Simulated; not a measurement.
**The Ir-Os system: small convex hull, by script**

The task is a small convex hull, for the Ir-Os system.

The COD entry's cell or inner coordinates are ideal or old and differ from later refinements, so a difference from it is no clean test against experiment.

All numbers are computed with an electronic-structure code, driven from Python. Level of theory: DFT LDA, plane waves, PAW.

**What was measured.**

Iridium (fcc metal, Fm-3m): electronic spectra and dielectric response

Iridium is a face-centred cubic metal held together largely by a broad, partly filled 5d band that crosses the Fermi level, so its low-energy optical response joins free-carrier and interband parts. Reflectivity of a sputtered polycrystalline film on oxidised silicon at room temperature, analysed by Kramers–Kronig transformation and Drude–Lorentz fitting, gives a bound-charge dielectric constant at zero frequency of 48 ± 10 [3]. This excludes the Drude term and corresponds to the interband part of a calculated response. Because the crystal is cubic, the film gives the same optical information as a single crystal [3]. The interband absorption peaks include those at 1.0, 1.9, 3.1 and 4.2 eV; they are assigned to transitions from occupied to empty 5d bands with the help of a calculated density of states [3].

Valence-band photoemission on iridium powder places the d-band centre at −3.99 eV relative to the Fermi level [4]. The spectrum samples occupied states only, so a centre taken over the whole d band would lie higher.

The empty 5d states appear at the L₃ edge. The fitted white-line maximum of a powder at room temperature is at 11218.1 ± 0.1 eV [1], while the first derivative for a metal foil gives a threshold of 11215.8 eV [2]. The two mark different points of the edge and need not coincide.

For the metallic component of the 4f₇/₂ and 4f₅/₂ core levels, photoemission gives about 61.0 and 64.0 eV in an anodised Ir(Ni) film on glassy carbon [5], and 60.8 and 63.8 eV in a partly oxidised film grown by atomic layer deposition on NiO/Ni/ZrO₂/n-Si [6]. The spin-orbit splitting is 3.0 eV in both.

Sources

[1] "Spin-Orbit Coupling in Iridium-Based 5d Compounds Probed by X-ray Absorption Spectroscopy" (2012, arXiv:1205.6540)
[2] "Iridium Single Atoms to Nanoparticles: Nurturing the Local Synergy with Cobalt‐Oxide Supported Palladium Nanoparticles for Oxygen Reduction Reaction" (2024, doi:10.1002/advs.202404076)
[3] "Dielectric constants of Ir, Ru, Pt, and IrO2: Contributions from bound charges" (2006, arXiv:cond-mat/0607027)
[4] "Sub-10-nm-sized Au@AuxIr1−x metal-core/alloy-shell nanoparticles as highly durable catalysts for acidic water splitting" (2024, doi:10.1093/nsr/nwae056)
[5] "Oxygen Evolution Reaction at IrO2/Ir(Ni) Film Electrodes Prepared by Galvanic Replacement and Anodization: Effect of Precursor Ni Film Thickness" (2019, doi:10.3390/molecules24112095)
[6] "Atomically dispersed iridium catalysts on silicon photoanode for efficient photoelectrochemical water splitting" (2023, doi:10.1038/s41467-023-36335-0)

Compared below:

From “Phase stability and electronic structure of iridium metal at the megabar range”, 2019, pmc:6586894, for a powder of Ir: lattice constant a 3.837 ± 0.001 Å.

The runs below are set against these values where they give the same quantity.

## Step 1: Starting point

IrOs P-6m2: Symmetry: P-6m2, No. 187, hexagonal system. The conventional cell has a = 2.744 Å, b = 2.744 Å, c = 4.361 Å, α = 90.00°, β = 90.00°, γ = 120.00°. Os (site symmetry -6m2) is surrounded by 6 Ir at 2.70 Å and 6 Os at 2.74 Å. Ir (site symmetry -6m2) has 6 Os at 2.70 Å and 6 Ir at 2.74 Å as nearest neighbours.

Ir3Os Pm-3m: It takes space group Pm-3m (No. 221, cubic). Conventional cell: a = 3.848 Å, b = 3.848 Å, c = 3.848 Å, α = 90.00°, β = 90.00°, γ = 90.00°. Around Os (site symmetry m-3m) lie 12 Ir at 2.72 Å. Ir (site symmetry 4/mmm) has 8 Ir at 2.72 Å and 4 Os at 2.72 Å as nearest neighbours.

Ir Fm-3m: The structure is cubic, space group Fm-3m (No. 225). The conventional cell has a = 3.831 Å, b = 3.831 Å, c = 3.831 Å, α = 90.00°, β = 90.00°, γ = 90.00°. Ir (site symmetry m-3m) is surrounded by 12 Ir at 2.71 Å.

Os P6_3/mmc: The structure is hexagonal, space group P6_3/mmc (No. 194). Conventional cell: a = 2.734 Å, b = 2.734 Å, c = 4.320 Å, α = 90.00°, β = 90.00°, γ = 120.00°. Around Os (site symmetry -6m2) lie 12 Os at 2.68 to 2.73 Å.

No structure file is read: the coordinates are typed or built in the script.

## Step 2: The code

hull.py

```python
'''Stability of Ir-Os compounds against each other, after relaxing cells and atoms.'''

from collections import Counter
import csv
import warnings

import dft as az
from ase import Atoms
import matplotlib.pyplot as plt
import numpy as np

FUNCTIONAL = 'lda'
CUTOFF = 460
K_SPACING = 0.3
OCCUPATIONS = 'gaussian'
WIDTH_EV = 0.1


def compute(name, crystal):
    calc = (
        crystal.calculation()
        .functional(FUNCTIONAL)
        .basis(CUTOFF)
        .kpoints(spacing=K_SPACING)
        .occupations(OCCUPATIONS, width=WIDTH_EV)
    )
    calc = calc.relax(force_tolerance=0.01, max_steps=40, cell=True)
    return calc.run()


def counts(outcome):
    return Counter(site.symbol for site in outcome.lattice.sites)

def formation_energy(outcome, mu):
    n = counts(outcome)
    return (outcome.report['energy_sigma0_ev'] - sum(k * mu[element] for element, k in n.items())) / sum(n.values())


def main() -> None:
    warnings.simplefilter('ignore', az.DeckWarning)

    phases = {}
    iros_p_6m2 = (
        az.Lattice.of((2.743621, 0.0, 0.0), (-1.371811, 2.376046, 0.0), (0.0, 0.0, 4.360883))
        .atom('Os', (1 / 3, 2 / 3, 0.0))
        .atom('Ir', (2 / 3, 1 / 3, 0.5))
    )
    phases['IrOs P-6m2'] = iros_p_6m2
    ir3os_pm_3m = (
        az.Lattice.cubic(3.848074)
        .space_group(221)
        .atom('Os', (0.0, 0.0, 0.0))
        .atom('Ir', (0.0, 0.5, 0.5))
    )
    phases['Ir3Os Pm-3m'] = ir3os_pm_3m
    atoms = Atoms(
        ['Ir'],
        scaled_positions=[
            (0.0, 0.0, 0.0),
        ],
        cell=[
            (0.0, 1.9156, 1.9156),
            (1.9156, 0.0, 1.9156),
            (1.9156, 1.9156, 0.0),
        ],
        pbc=True,
    )
    ir = az.Crystal.from_ase(atoms)
    phases['Ir'] = ir
    atoms = Atoms(
        ['Os', 'Os'],
        scaled_positions=[
            (1 / 3, 2 / 3, 0.25),
            (2 / 3, 1 / 3, 0.75),
        ],
        cell=[
            (2.7341, 0.0, 0.0),
            (-1.36705, 2.3678, 0.0),
            (0.0, 0.0, 4.3197),
        ],
        pbc=True,
    )
    os = az.Crystal.from_ase(atoms)
    phases['Os'] = os

    done = {name: compute(name, crystal) for name, crystal in phases.items()}

    # chemical potentials of the elements at zero temperature
    references = {'Ir': 'Ir', 'Os': 'Os'}
    mu = {element: done[name].report['energy_sigma0_ev'] / len(done[name].lattice.sites) for element, name in references.items()}
    points = sorted((counts(o)['Os'] / len(o.lattice.sites), formation_energy(o, mu), name) for name, o in done.items())

    # lower hull by a monotone chain
    hull = []
    for x, e, _ in points:
        while len(hull) > 1 and (hull[-1][0] - hull[-2][0]) * (e - hull[-2][1]) - (hull[-1][1] - hull[-2][1]) * (x - hull[-2][0]) <= 0:
            hull.pop()
        hull.append((x, e))
    rows = [(name, x, e, e - np.interp(x, *zip(*hull))) for x, e, name in points]
    with open('hull.csv', 'w', newline='') as handle:
        writer = csv.writer(handle)
        writer.writerow(['phase', 'x(Os)', 'E_form (eV/atom)', 'above hull (eV/atom)'])
        writer.writerows([round(v, 4) if isinstance(v, float) else v for v in row] for row in rows)
    print(open('hull.csv').read())
    print('on the hull of these phases:', ', '.join(row[0] for row in rows if row[3] < 1e-6))
    stable = [row for row in rows if row[3] < 1e-6]
    plt.figure(figsize=(4.5, 3.2))
    plt.plot([row[1] for row in stable], [row[2] for row in stable], 'k-o')
    plt.plot([row[1] for row in rows], [row[2] for row in rows], 'r.')
    plt.xlabel('fraction of Os')
    plt.ylabel('formation energy (eV/atom)')
    plt.tight_layout()
    plt.savefig('hull.png', dpi=100)


if __name__ == '__main__':
    main()
```

## Step 3: The input behind the calls

The package turns the script's settings into the engine's input (first run):

```yaml
crystal:
  lattice:
    - [2.743621, 0.0, 0.0]
    - [-1.371811, 2.376046, 0.0]
    - [0.0, 0.0, 4.360883]
  atoms:
    - { symbol: Os, position: [0.3333333333333333, 0.6666666666666666, 0.0] }
    - { symbol: Ir, position: [0.6666666666666666, 0.3333333333333333, 0.5] }
basis:
  ecutwfc: 460.0
kpoints:
  mp_grid:
    kspacing: 0.3
hamiltonian:
  xc: lda
scf:
  occupations:
    method: gaussian
    width: 0.1
relax:
  f_tol: 0.01
  max_steps: 40
  cell: {}
```

## Step 4: Running it

On the command line:

```
$ python hull.py
```

Log:

```text
phase,x(Os),E_form (eV/atom),above hull (eV/atom)
Ir,0.0,0.0,0.0
Ir3Os Pm-3m,0.25,0.0346,0.0346
IrOs P-6m2,0.5,0.0476,0.0476
Os,1.0,0.0,0.0

on the hull of these phases: Ir, Os
```

It took 27 s on 1 thread of Arm Neoverse V2, shared host; peak memory 0.46 GiB.

## Step 5: The engine's runs

One row for each of the 4 runs:

```
run           system  space group at the end  energy (eV/atom)  from the elements (meV/atom)  final volume (Å³/atom)  pressure (GPa)  SCF cycles in all  CPU time (s)
  1   IrOs (2 atoms)                   P-6m2       -11390.9037                          47.6                   13.77            0.01                 40           9.8
  2  Ir3Os (4 atoms)                   Pm-3m       -11527.1399                          34.6                   13.79           -0.02                 34           9.7
  3      Ir (1 atom)                   Fm-3m       -11663.3977                           0.0                   13.84            0.01                 22           1.9
  4     Os (2 atoms)                P6_3/mmc       -11118.5048                           0.0                   13.69            0.03                 32           4.2
```

Energies are extrapolated to zero smearing width, as in the script. Totals carry meaning only in balanced differences at one level of theory.

## Step 6: Path of the relaxation of run 2

Step by step:

```
step  E - E(step 1) (eV/cell)  largest force component (eV/Å)  pressure (GPa)  volume (Å³)
   1                   0.0000                          0.0000          -12.37        56.98
   2                   0.3063                          0.0000           34.84        51.42
   3                  -0.0714                          0.0000           -1.76        55.41
   4                  -0.0728                          0.0000           -0.02        55.18
   5                  -0.0720                          0.0000           -0.02        55.18
```

Step 1 is the start. Step 5 repeats the geometry before it on a plane-wave basis chosen anew for that cell, so its energy need not be comparable with the rows above. Step 2 was tried and not accepted.

|  | before | after | change |
| --- | --- | --- | --- |
| a (Å) | 3.848 | 3.807 | -1.1 % |
| b (Å) | 3.848 | 3.807 | -1.1 % |
| c (Å) | 3.848 | 3.807 | -1.1 % |
| volume (Å³/atom) | 14.25 | 13.79 | -3.2 % |
| shortest distance (Å) | 2.721 | 2.692 | -1.1 % |
| space group (0.01 Å) | Pm-3m | Pm-3m | same |

Forces and stress were held to the start's 48 operations: a distortion of lower symmetry was not tested.

## Step 7: The relaxation of run 3, step by step

Relaxation path:

| step | E - E(step 1) (eV/cell) | largest force component (eV/Å) | pressure (GPa) | volume (Å³) |
| --- | --- | --- | --- | --- |
| 1 | 0.0000 | 0.0000 | -6.13 | 14.06 |
| 2 | 0.0105 | 0.0000 | 12.62 | 13.45 |
| 3 | -0.0043 | 0.0000 | -0.36 | 13.85 |
| 4 | -0.0044 | 0.0000 | 0.01 | 13.84 |
| 5 | -0.0043 | 0.0000 | 0.01 | 13.84 |

Step 1 is the start. Step 5 repeats the geometry before it on a plane-wave basis chosen anew for that cell, so its energy need not be comparable with the rows above. Step 2 was tried and not accepted.

Lengths and angles in the start's conventional setting:

|  | before | after | change |
| --- | --- | --- | --- |
| a (Å) | 3.831 | 3.811 | -0.5 % |
| b (Å) | 3.831 | 3.811 | -0.5 % |
| c (Å) | 3.831 | 3.811 | -0.5 % |
| volume (Å³/atom) | 14.06 | 13.84 | -1.6 % |
| shortest distance (Å) | 2.709 | 2.695 | -0.5 % |
| space group (0.01 Å) | Fm-3m | Fm-3m | same |

Forces and stress were held to the start's 48 operations: a distortion of lower symmetry was not tested.

## Step 8: Summary of results

| quantity | value |
| --- | --- |
| on the hull of these phases | Ir, Os |
| runs compared | 4 |
| energy of IrOs (run 1) from the elements | 48 meV/atom |
| energy of Ir3Os (run 2) from the elements | 35 meV/atom |

Among these few phases the hull runs through Ir, Os; other phases, not tried, may lie lower. No cell tried lies below the elements: the best, Ir3Os, is 35 meV/atom above them. Temperature and entropy of mixing are left out. In run 2, the volume shrank by 3.2 % over 2 moves, and the space group stayed Pm-3m. Measured lattice constant a of Ir: 3.837 Å (powder; “Phase stability and electronic structure of iridium metal at the megabar range”, 2019, pmc:6586894). This calculation gives 3.811 Å (-0.7 %). That is the cell relaxed with LDA, without thermal expansion or zero-point motion. In run 3, the volume shrank by 1.6 % over 2 moves, and the space group stayed Fm-3m. What to keep in mind:
- Spin-orbit coupling, which matters for elements this heavy, is left out.
- Differences under about 15 meV an atom lie within the error of mesh and functional, so such verdicts may flip; only the cells listed enter the hull.
